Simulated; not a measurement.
**InSb: energies, forces and stress near the listed structure**

Each case is one self-consistent run.

Program: an electronic-structure code. Level of theory: DFT PBEsol, scalar-relativistic, plane waves, PAW. These are calculated values, not measurements.

## (1) The starting structure

It takes space group Pmm2 (No. 25, orthorhombic). The conventional cell has a = 3.041 Å, b = 6.147 Å, c = 3.139 Å, α = 90.00°, β = 90.00°, γ = 90.00°. In (site symmetry mm2) has 4 In at 3.04 to 3.14 Å and 2 Sb at 3.18 Å as nearest neighbours. Sb (site symmetry mm2) is surrounded by 4 Sb at 3.04 to 3.14 Å and 2 In at 3.18 Å.

As a file:

```xyz
2
Lattice="3.0415 0.0000 0.0000 0.0000 6.1469 0.0000 0.0000 0.0000 3.1394" Properties=species:S:1:pos:R:3 pbc="T T T"
In    0.0000    0.0000    3.1316
Sb    0.0000    3.0734    0.7926
```

The structure comes from the Materials Project (structure only).

## (2) A distortion of lower symmetry

What differs from the listed cell: strain xx, yy, zz, yz, xz, xy = +4.2, +2.1, +6.0, +0.0, +0.0, +0.0 %; atoms moved by 0.03 Å root mean square, at most 0.03 Å.

The input, input.yaml:

```yaml
crystal:
  lattice:
    - [3.1699343971, 0.0007299511, 0.0]
    - [0.001475244, 6.277286157, 0.0]
    - [0.0, 0.0, 3.3283785092]
  atoms:
    - { symbol: In, position: [0.0, 0.0, 1.0070789144] }
    - { symbol: Sb, position: [0.0, 0.5, 0.2429210856] }
basis:
  ecutwfc: 420
kpoints:
  mp_grid: { grid: [14, 8, 14] }
hamiltonian:
  xc: pbesol
scf:
  occupations: { method: gaussian, width: 0.1 }
output:
  forces: true
  stress: true
  eigenvalues: true
```

Run with:

```sh
$ dft run input.yaml --threads 1 --pin off --max-ram 1331MiB --backend cpu --events-out ev --progress --plain --runs-dir out
```

The program printed, shortened:

```text
Warning: RAYON_NUM_THREADS=1 ignored (pool sized by the plan → 1); use --threads N
[...]
Pseudopotentials: kind: paw
Pseudopotential: In, paw, valence charge 13, recommended cutoff 420 eV (normal), In.paw
Pseudopotential: Sb, paw, valence charge 15, recommended cutoff 420 eV (normal), Sb.paw
Functional definition: PBEsol
[...]
Crystal: 2 atoms, lattice volume = 66.230 Å³
Basis set: ecut = 420 eV, 1297 PW (Γ), exchange–correlation on 48×90×48 points (8 copies of the dense FFT grid, shifted against one another)
Bands: 18, of which v1, the nominal top of the filled ones, is band 14 counted from 1 (13 counted from 0)
Symmetry: 2 space group operations
Space group: P2 (ITA 3), of the structure as read, at distance tolerance 4.0e-5 Å
k-points: 464 of 1568 (time reversal used)
[...]
SCF iter   1: F=—  HF=-11933.137242 eV  |F-HF|=—  |Δ(HF+E_count)|=         —  Δρ=2.99e-3  dr2=1.77e-2  ethr=1.77e-3  ⟨swp⟩=5.7  Hψ=41407  notcnv=0
[...]
SCF iter   7: F=-11933.131041 eV  HF=-11933.131041 eV  |F-HF|=1.45e-8  |Δ(HF+E_count)|=   3.05e-8  Δρ=6.13e-6  dr2=2.99e-8  ethr=3.57e-10  ⟨swp⟩=6.6  Hψ=39144  notcnv=0
[...]
SCF converged after 7 iterations
Free energy (F): -11933.131041 eV
[...]
E sigma→0 (E₀):  -11933.126807 eV
Entropy (-TS):   -0.008469 eV (-4.235 meV/atom)
Fermi energy:    7.608765 eV
[...]
--- Forces (eV/Å), atoms counted from 1 ---
  atom   1  In     0.00000000     0.00000000     0.03395518
  atom   2  Sb     0.00000000     0.00000000    -0.03395382
[...]
--- Stress (GPa, compression-positive) ---
       -6.112110      -0.004387       0.000000
       -0.004387      -4.945189       0.000000
        0.000000       0.000000      -6.402646
  P = ⅓ Tr σ = -5.8200 GPa (-58.200 kbar)
--- Band table (eV; the first three rows and the last of 464) ---
  k-point 0: bands = ["-21.2931", "-21.1893", "-21.1784", "-21.1569", "-21.1566", "-7.0247", "-6.8431", "-6.6470", "-6.6033", "-6.5735", "-3.1537", "1.3690", "3.7623", "10.6029", "11.6970", "12.8642", "13.4926", "15.7183"]
[...]
```

Wall time 95 s (1 thread of an x86-64 CPU, shared host); peak memory 0.82 GiB.

## (3) A change within the space group

Against the listed cell: strain xx, yy, zz, yz, xz, xy = +0.0, +1.5, +0.1, +0.0, +0.0, +0.0 %; atoms moved by 0.15 Å root mean square, at most 0.15 Å.

The input, input.yaml:

```yaml
crystal:
  lattice:
    - [3.0405201465, 0.0, 0.0]
    - [0.0, 6.2405894625, 0.0]
    - [0.0, 0.0, 3.1419285336]
  atoms:
    - { symbol: In, position: [0.0, 0.0, 1.0453025718] }
    - { symbol: Sb, position: [0.0, 0.5, 0.2046974282] }
basis:
  ecutwfc: 420
kpoints:
  mp_grid: { grid: [14, 8, 14] }
hamiltonian:
  xc: pbesol
scf:
  occupations: { method: gaussian, width: 0.1 }
output:
  forces: true
  stress: true
  eigenvalues: true
```

Run with:

```sh
$ dft run input.yaml --threads 1 --pin off --max-ram 1331MiB --backend cpu --events-out ev --progress --plain --runs-dir out
```

The program printed, shortened:

```text
Warning: RAYON_NUM_THREADS=1 ignored (pool sized by the plan → 1); use --threads N
[...]
[... 4 set-up lines as earlier in the session ...]
[...]
Crystal: 2 atoms, lattice volume = 59.617 Å³
Basis set: ecut = 420 eV, 1177 PW (Γ), exchange–correlation on 48×90×48 points (8 copies of the dense FFT grid, shifted against one another)
Bands: 18, of which v1, the nominal top of the filled ones, is band 14 counted from 1 (13 counted from 0)
Symmetry: 4 space group operations
Space group: Pmm2 (ITA 25), of the structure as read, at distance tolerance 3.9e-5 Å
k-points: 320 of 1568 (time reversal used)
[...]
SCF iter   1: F=—  HF=-11933.338169 eV  |F-HF|=—  |Δ(HF+E_count)|=         —  Δρ=2.95e-3  dr2=5.84e-3  ethr=1.77e-3  ⟨swp⟩=5.7  Hψ=28575  notcnv=0
[...]
SCF iter   7: F=-11933.333961 eV  HF=-11933.333961 eV  |F-HF|=2.96e-8  |Δ(HF+E_count)|=   3.37e-8  Δρ=8.96e-6  dr2=3.85e-8  ethr=3.57e-10  ⟨swp⟩=6.6  Hψ=27513  notcnv=0
[...]
SCF converged after 7 iterations
Free energy (F): -11933.333961 eV
[...]
E sigma→0 (E₀):  -11933.331582 eV
Entropy (-TS):   -0.004758 eV (-2.379 meV/atom)
Fermi energy:    8.980075 eV
[...]
--- Forces (eV/Å), atoms counted from 1 ---
  atom   1  In     0.00000000    -0.00000000     0.02333303
  atom   2  Sb     0.00000000     0.00000000    -0.02333355
[...]
--- Stress (GPa, compression-positive) ---
       -2.261347      -0.000000       0.000000
       -0.000000      -3.122040      -0.000000
        0.000000      -0.000000      -2.840878
  P = ⅓ Tr σ = -2.7414 GPa (-27.414 kbar)
--- Band table (eV; the first three rows and the last of 320) ---
  k-point 0: bands = ["-20.0656", "-19.9221", "-19.8753", "-19.8579", "-19.8561", "-5.8525", "-5.6238", "-5.3058", "-5.2675", "-5.1976", "-2.5110", "2.1692", "4.5255", "12.7417", "13.6058", "13.9860", "15.9779", "17.4354"]
[...]
```

Run time: 60 s. Hardware: 1 thread of an x86-64 CPU, shared host; peak memory 0.64 GiB.

## (4) All points side by side

| step | case | energy (meV/atom) | pressure (GPa) | largest force (eV/Å) | gap on the mesh (eV) |
| --- | --- | --- | --- | --- | --- |
| 2 | a distortion of lower symmetry | +0.0 | -5.8 | 0.03 | 0.00 |
| 3 | a change within the space group | -102.4 | -2.7 | 0.02 | 0.00 |

Energies are counted from step 2, with the smearing taken to zero. A gap of 0.00 means none on the mesh at this level.

**Reading.** The distorted cells of the listed formula and level show no gap on the mesh. The runs treat Sb without spin-orbit coupling.
